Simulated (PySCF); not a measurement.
# M06-2X/ANO-RCC-MB (sfX2C) run of C2H8OSi (SMILES CO[SiH2]C)

What is the vertical ionisation energy of C2H8OSi at M06-2X/ANO-RCC-MB (sfX2C)? The job is set up through a Python script.

The calculation is run with PySCF 2.14.0.

**1. Starting point**

C2H8OSi: 12 atoms, total charge 0, spin state singlet. SMILES: `CO[SiH2]C`. The coordinates come from a PBE0-D4/def2-TZVP relaxation. This is one conformer, not always the lowest.

Bond lengths: C1–O2 1.406 Å, O2–Si3 1.646 Å, Si3–C4 1.864 Å, C1–H5 1.092 Å, C1–H6 1.097 Å, C1–H7 1.096 Å, Si3–H8 1.493 Å, Si3–H9 1.483 Å, C4–H10 1.093 Å, C4–H11 1.094 Å, C4–H12 1.093 Å. Some angles: C1–O2–Si3 122.9°, O2–Si3–C4 112.5°, O2–C1–H5 108.4°, O2–C1–H6 111.7°, O2–C1–H7 111.6°, O2–Si3–H8 109.3°, O2–Si3–H9 105.4°, C4–Si3–H8 108.9°, C4–Si3–H9 110.9°, Si3–C4–H10 111.6°.

**2. The energy at M06-2X/ANO-RCC-MB (sfX2C)**

Contents of calc.py:

```python
from pyscf import gto, dft

system = gto.Mole()
system.atom = [
    ('C', (0.090900, 1.599500, -1.010700)),
    ('O', (0.715300, 0.340300, -1.046300)),
    ('Si', (0.813100, -0.647300, 0.266900)),
    ('C', (-0.854200, -1.277000, 0.813400)),
    ('H', (0.306500, 2.118000, -1.946800)),
    ('H', (0.464400, 2.214400, -0.182200)),
    ('H', (-0.997200, 1.508100, -0.911500)),
    ('H', (1.443100, 0.096400, 1.398500)),
    ('H', (1.691700, -1.767900, -0.148800)),
    ('H', (-1.508800, -0.460000, 1.127200)),
    ('H', (-0.737300, -1.953800, 1.664700)),
    ('H', (-1.350500, -1.825700, 0.009500)),
]
system.spin = 0
system.basis = 'ano-rcc-mb'
system.max_memory = 1860
system.verbose = 4
system.build()

mf = dft.RKS(system, xc='m06-2x')
mf = mf.x2c()
mf.grids.level = 4
mf.conv_tol = 1e-10
mf.kernel()
if not mf.converged:
    mf = mf.newton().run(mf.mo_coeff, mf.mo_occ)

energy = mf.e_tot
print('E(%s) = %.9f' % ('M06-2X', energy))
```

Command:

```console
OMP_NUM_THREADS=1 python calc.py
```

Output:

```text
PySCF version 2.14.0

[INPUT] num. atoms = 12
[INPUT] num. electrons = 42
[INPUT] charge = 0
[INPUT] spin (= nelec alpha-beta = 2S) = 0
[INPUT] symmetry False subgroup None
[INPUT] Mole.unit = angstrom
[INPUT] Symbol           X                Y                Z      unit          X                Y                Z       unit  Magmom
[INPUT]  1 C      0.090900000000   1.599500000000  -1.010700000000 AA    0.171776104723   3.022616936242  -1.909946194098 Bohr   0.0
[INPUT]  2 O      0.715300000000   0.340300000000  -1.046300000000 AA    1.351721096901   0.643073800189  -1.977220444132 Bohr   0.0
[INPUT]  3 Si     0.813100000000  -0.647300000000   0.266900000000 AA    1.536536311884  -1.223219720431   0.504367902646 Bohr   0.0
[INPUT]  4 C     -0.854200000000  -1.277000000000   0.813400000000 AA   -1.614204055603  -2.413180261070   1.537103229721 Bohr   0.0
[INPUT]  5 H      0.306500000000   2.118000000000  -1.946800000000 AA    0.579201057179   4.002439931829  -3.678918819303 Bohr   0.0
[INPUT]  6 H      0.464400000000   2.214400000000  -0.182200000000 AA    0.877588812248   4.184609530237  -0.344308099896 Bohr   0.0
[INPUT]  7 H     -0.997200000000   1.508100000000  -0.911500000000 AA   -1.884434891416   2.849895968457  -1.722485362541 Bohr   0.0
[INPUT]  8 H      1.443100000000   0.096400000000   1.398500000000 AA    2.727063770360   0.182169598408   2.642781985204 Bohr   0.0
[INPUT]  9 H      1.691700000000  -1.767900000000  -0.148800000000 AA    3.196849684927  -3.340846815619  -0.281191247335 Bohr   0.0
[INPUT] 10 H     -1.508800000000  -0.460000000000   1.127200000000 AA   -2.851218776744  -0.869274017300   2.130099287610 Bohr   0.0
[INPUT] 11 H     -0.737300000000  -1.953800000000   1.664700000000 AA   -1.393295071642  -3.692146902175   3.145827079563 Bohr   0.0
[INPUT] 12 H     -1.350500000000  -1.825700000000   0.009500000000 AA   -2.552075131225  -3.450072985618   0.017952398183 Bohr   0.0

nuclear repulsion = 179.311748829541
number of shells = 16
number of NR pGTOs = 240
number of NR cGTOs = 32
basis = ano-rcc-mb
ecp = {}

******** <class 'pyscf.x2c.sfx2c1e.sfX2C1eRKS'> ********
method = sfX2C1eRKS
initial guess = minao
damping factor = 0
level_shift factor = 0
DIIS = <class 'pyscf.scf.diis.CDIIS'>
diis_start_cycle = 1
diis_space = 8
diis_damp = 0
SCF conv_tol = 1e-10
SCF conv_tol_grad = None
SCF max_cycles = 50
direct_scf = True
direct_scf_tol = 1e-13
XC library pyscf.dft.libxc version 7.0.0
    S. Lehtola, C. Steigemann, M. J.T. Oliveira, and M. A.L. Marques.,  SoftwareX 7, 1–5 (2018)
XC functionals = m06-2x
    Y. Zhao and D. G. Truhlar.,  Theor. Chem. Acc. 120, 215 (2008)
    Y. Zhao and D. G. Truhlar.,  Theor. Chem. Acc. 120, 215 (2008)
radial grids:
    Treutler-Ahlrichs [JCP 102, 346 (1995); DOI:10.1063/1.469408] (M4) radial grids

becke partition: Becke, JCP 88, 2547 (1988); DOI:10.1063/1.454033
pruning grids: <function nwchem_prune>
grids dens level: 4
symmetrized grids: False
atomic radii adjust function: <function treutler_atomic_radii_adjust>
small_rho_cutoff = 0

******** <class 'pyscf.x2c.sfx2c1e.SpinFreeX2CHelper'> ********
approx = 1e
xuncontract = 1
Set gradient conv threshold to 1e-05
Initial guess from minao.
tot grids = 240064
init E= -446.674159162443
  HOMO = -0.338712051601342  LUMO = 0.0846479794241372  gap/eV = 11.52021
cycle= 1 E= -446.084571325591  delta_E= 0.59  |g|= 0.459  |ddm|= 4.14
  HOMO = -0.235219192859722  LUMO = 0.165353534140272  gap/eV = 10.90014
cycle= 2 E= -446.10616463153  delta_E= -0.0216  |g|= 0.427  |ddm|= 1.35
  HOMO = -0.357680938658481  LUMO = 0.128059012490797  gap/eV = 13.21766
cycle= 3 E= -446.15847428692  delta_E= -0.0523  |g|= 0.0297  |ddm|= 0.662
  HOMO = -0.355930591500313  LUMO = 0.13257631815657  gap/eV = 13.29295
cycle= 4 E= -446.158748207459  delta_E= -0.000274  |g|= 0.014  |ddm|= 0.0689
  HOMO = -0.357535945390939  LUMO = 0.131788724864867  gap/eV = 13.31520
cycle= 5 E= -446.158817172477  delta_E= -6.9e-05  |g|= 0.00159  |ddm|= 0.0276
  HOMO = -0.357820859254424  LUMO = 0.131447557135729  gap/eV = 13.31367
cycle= 6 E= -446.158818298414  delta_E= -1.13e-06  |g|= 0.000307  |ddm|= 0.00388
  HOMO = -0.357721042338355  LUMO = 0.1315276389585  gap/eV = 13.31313
cycle= 7 E= -446.158818343161  delta_E= -4.47e-08  |g|= 8.25e-05  |ddm|= 0.000763
  HOMO = -0.357730151023558  LUMO = 0.131527542677237  gap/eV = 13.31338
cycle= 8 E= -446.158818346785  delta_E= -3.62e-09  |g|= 1.3e-05  |ddm|= 0.000239
  HOMO = -0.357733564735472  LUMO = 0.131524890453693  gap/eV = 13.31340
cycle= 9 E= -446.158818346917  delta_E= -1.32e-10  |g|= 2.56e-06  |ddm|= 5.13e-05
  HOMO = -0.357734026652572  LUMO = 0.131525130131448  gap/eV = 13.31342
cycle= 10 E= -446.158818346921  delta_E= -4.43e-12  |g|= 3.65e-07  |ddm|= 9.84e-06
  HOMO = -0.357734125252744  LUMO = 0.131525026386251  gap/eV = 13.31342
Extra cycle  E= -446.158818346921  delta_E= 1.14e-13  |g|= 1.61e-07  |ddm|= 1.18e-06
converged SCF energy = -446.158818346921
E(M06-2X) = -446.158818347
```

Run time: 29 s. Hardware: 1 thread of Intel Xeon Platinum 8259CL at 2.50GHz (Skylake/Cascade Lake), shared host; peak memory 0.27 GiB.

**3. The doublet cation**

Contents of job.py:

```python
from pyscf import gto, dft

mol = gto.M(
    atom=[
    ('C', (0.090900, 1.599500, -1.010700)),
    ('O', (0.715300, 0.340300, -1.046300)),
    ('Si', (0.813100, -0.647300, 0.266900)),
    ('C', (-0.854200, -1.277000, 0.813400)),
    ('H', (0.306500, 2.118000, -1.946800)),
    ('H', (0.464400, 2.214400, -0.182200)),
    ('H', (-0.997200, 1.508100, -0.911500)),
    ('H', (1.443100, 0.096400, 1.398500)),
    ('H', (1.691700, -1.767900, -0.148800)),
    ('H', (-1.508800, -0.460000, 1.127200)),
    ('H', (-0.737300, -1.953800, 1.664700)),
    ('H', (-1.350500, -1.825700, 0.009500)),
],
    spin=1,
    max_memory=1860,
    verbose=4,
    charge=1,
    basis='ano-rcc-mb',
)

mf = dft.UKS(mol, xc='m06-2x')
mf = mf.x2c()
mf.grids.level = 4
mf.conv_tol = 1e-10
mf.kernel()
if not mf.converged:
    mf = mf.newton().run(mf.mo_coeff, mf.mo_occ)

etot = mf.e_tot
print('E(%s) = %.9f' % ('M06-2X', etot))
```

Command:

```console
OMP_NUM_THREADS=1 python job.py
```

Output:

```text
PySCF version 2.14.0

[INPUT] num. atoms = 12
[INPUT] num. electrons = 41
[INPUT] charge = 1
[INPUT] spin (= nelec alpha-beta = 2S) = 1
[INPUT] symmetry False subgroup None
[INPUT] Mole.unit = angstrom
[INPUT] Symbol           X                Y                Z      unit          X                Y                Z       unit  Magmom
[INPUT]  1 C      0.090900000000   1.599500000000  -1.010700000000 AA    0.171776104723   3.022616936242  -1.909946194098 Bohr   0.0
[INPUT]  2 O      0.715300000000   0.340300000000  -1.046300000000 AA    1.351721096901   0.643073800189  -1.977220444132 Bohr   0.0
[INPUT]  3 Si     0.813100000000  -0.647300000000   0.266900000000 AA    1.536536311884  -1.223219720431   0.504367902646 Bohr   0.0
[INPUT]  4 C     -0.854200000000  -1.277000000000   0.813400000000 AA   -1.614204055603  -2.413180261070   1.537103229721 Bohr   0.0
[INPUT]  5 H      0.306500000000   2.118000000000  -1.946800000000 AA    0.579201057179   4.002439931829  -3.678918819303 Bohr   0.0
[INPUT]  6 H      0.464400000000   2.214400000000  -0.182200000000 AA    0.877588812248   4.184609530237  -0.344308099896 Bohr   0.0
[INPUT]  7 H     -0.997200000000   1.508100000000  -0.911500000000 AA   -1.884434891416   2.849895968457  -1.722485362541 Bohr   0.0
[INPUT]  8 H      1.443100000000   0.096400000000   1.398500000000 AA    2.727063770360   0.182169598408   2.642781985204 Bohr   0.0
[INPUT]  9 H      1.691700000000  -1.767900000000  -0.148800000000 AA    3.196849684927  -3.340846815619  -0.281191247335 Bohr   0.0
[INPUT] 10 H     -1.508800000000  -0.460000000000   1.127200000000 AA   -2.851218776744  -0.869274017300   2.130099287610 Bohr   0.0
[INPUT] 11 H     -0.737300000000  -1.953800000000   1.664700000000 AA   -1.393295071642  -3.692146902175   3.145827079563 Bohr   0.0
[INPUT] 12 H     -1.350500000000  -1.825700000000   0.009500000000 AA   -2.552075131225  -3.450072985618   0.017952398183 Bohr   0.0

nuclear repulsion = 179.311748829541
number of shells = 16
number of NR pGTOs = 240
number of NR cGTOs = 32
basis = ano-rcc-mb
ecp = {}

******** <class 'pyscf.x2c.sfx2c1e.sfX2C1eUKS'> ********
method = sfX2C1eUKS
initial guess = minao
damping factor = 0
level_shift factor = 0
DIIS = <class 'pyscf.scf.diis.CDIIS'>
diis_start_cycle = 1
diis_space = 8
diis_damp = 0
SCF conv_tol = 1e-10
SCF conv_tol_grad = None
SCF max_cycles = 50
direct_scf = True
direct_scf_tol = 1e-13
number electrons alpha = 21  beta = 20
XC library pyscf.dft.libxc version 7.0.0
    S. Lehtola, C. Steigemann, M. J.T. Oliveira, and M. A.L. Marques.,  SoftwareX 7, 1–5 (2018)
XC functionals = m06-2x
    Y. Zhao and D. G. Truhlar.,  Theor. Chem. Acc. 120, 215 (2008)
    Y. Zhao and D. G. Truhlar.,  Theor. Chem. Acc. 120, 215 (2008)
radial grids:
    Treutler-Ahlrichs [JCP 102, 346 (1995); DOI:10.1063/1.469408] (M4) radial grids

becke partition: Becke, JCP 88, 2547 (1988); DOI:10.1063/1.454033
pruning grids: <function nwchem_prune>
grids dens level: 4
symmetrized grids: False
atomic radii adjust function: <function treutler_atomic_radii_adjust>
small_rho_cutoff = 0

******** <class 'pyscf.x2c.sfx2c1e.SpinFreeX2CHelper'> ********
approx = 1e
xuncontract = 1
Set gradient conv threshold to 1e-05
tot grids = 240064
init E= -446.674159162443
[... the frontier-level lines of each cycle are left out ...]

cycle= 1 E= -445.666465498365  delta_E= 1.01  |g|= 0.289  |ddm|= 2.92
cycle= 2 E= -445.647589286406  delta_E= 0.0189  |g|= 0.42  |ddm|= 0.975
cycle= 3 E= -445.746802895001  delta_E= -0.0992  |g|= 0.0424  |ddm|= 0.528
cycle= 4 E= -445.749082353548  delta_E= -0.00228  |g|= 0.0392  |ddm|= 0.121
cycle= 5 E= -445.750561864404  delta_E= -0.00148  |g|= 0.0144  |ddm|= 0.0805
cycle= 6 E= -445.7510052414  delta_E= -0.000443  |g|= 0.00569  |ddm|= 0.0601
cycle= 7 E= -445.751101784466  delta_E= -9.65e-05  |g|= 0.00177  |ddm|= 0.0358
cycle= 8 E= -445.751108330821  delta_E= -6.55e-06  |g|= 0.000583  |ddm|= 0.00884
cycle= 9 E= -445.751109096692  delta_E= -7.66e-07  |g|= 0.000114  |ddm|= 0.00279
cycle= 10 E= -445.751109145301  delta_E= -4.86e-08  |g|= 3.32e-05  |ddm|= 0.000836
cycle= 11 E= -445.751109149684  delta_E= -4.38e-09  |g|= 1.12e-05  |ddm|= 0.000193
cycle= 12 E= -445.751109150935  delta_E= -1.25e-09  |g|= 7.16e-06  |ddm|= 0.00012
cycle= 13 E= -445.751109151388  delta_E= -4.52e-10  |g|= 4.62e-06  |ddm|= 7.39e-05
cycle= 14 E= -445.75110915169  delta_E= -3.03e-10  |g|= 3.54e-06  |ddm|= 6.61e-05
cycle= 15 E= -445.751109151875  delta_E= -1.85e-10  |g|= 2.77e-06  |ddm|= 5.28e-05
cycle= 16 E= -445.751109152085  delta_E= -2.1e-10  |g|= 1.29e-06  |ddm|= 0.000101
cycle= 17 E= -445.751109152116  delta_E= -3.07e-11  |g|= 3.93e-07  |ddm|= 4.15e-05
Extra cycle  E= -445.751109152116  delta_E= -4.55e-13  |g|= 2.53e-07  |ddm|= 1.75e-06
converged SCF energy = -445.751109152116  <S^2> = 0.75575961  2S+1 = 2.0057513
E(M06-2X) = -445.751109152
```

Run time: 68 s. Hardware: 1 thread of Intel Xeon Platinum 8259CL at 2.50GHz (Skylake/Cascade Lake), shared host; peak memory 0.3 GiB.

**4. Summary of results**

At M06-2X/ANO-RCC-MB (sfX2C):

| quantity | value |
| --- | --- |
| singlet C2H8OSi: total energy | -446.15882 Eh |
| singlet C2H8OSi: dipole moment | 1.62 D |
| singlet C2H8OSi: HOMO energy | -9.73 eV |
| singlet C2H8OSi: LUMO energy | 3.58 eV |
| singlet C2H8OSi: HOMO–LUMO gap | 13.31 eV |
| doublet cation: total energy | -445.75111 Eh |
| doublet cation: HOMO energy (highest over α and β) | -17.40 eV |
| doublet cation: LUMO energy (lowest over α and β) | -12.59 eV |
| doublet cation: ⟨S²⟩ | 0.756 |
| vertical ionisation energy (to the doublet cation) | 11.094 eV |

**Reading.** Removing an electron at fixed nuclei costs 11.09 eV (256 kcal/mol). −ε(HOMO) before ionisation, 9.73 eV, is 1.36 eV below this ionisation energy. In a minimal basis such a difference can be off by several eV, whatever the method. Mulliken charges (singlet C2H8OSi) run from -0.77 on C4 to +0.78 on Si3. Mulliken charges (doublet cation) run from -0.75 on C4 to +0.79 on Si3; they depend strongly on the basis.
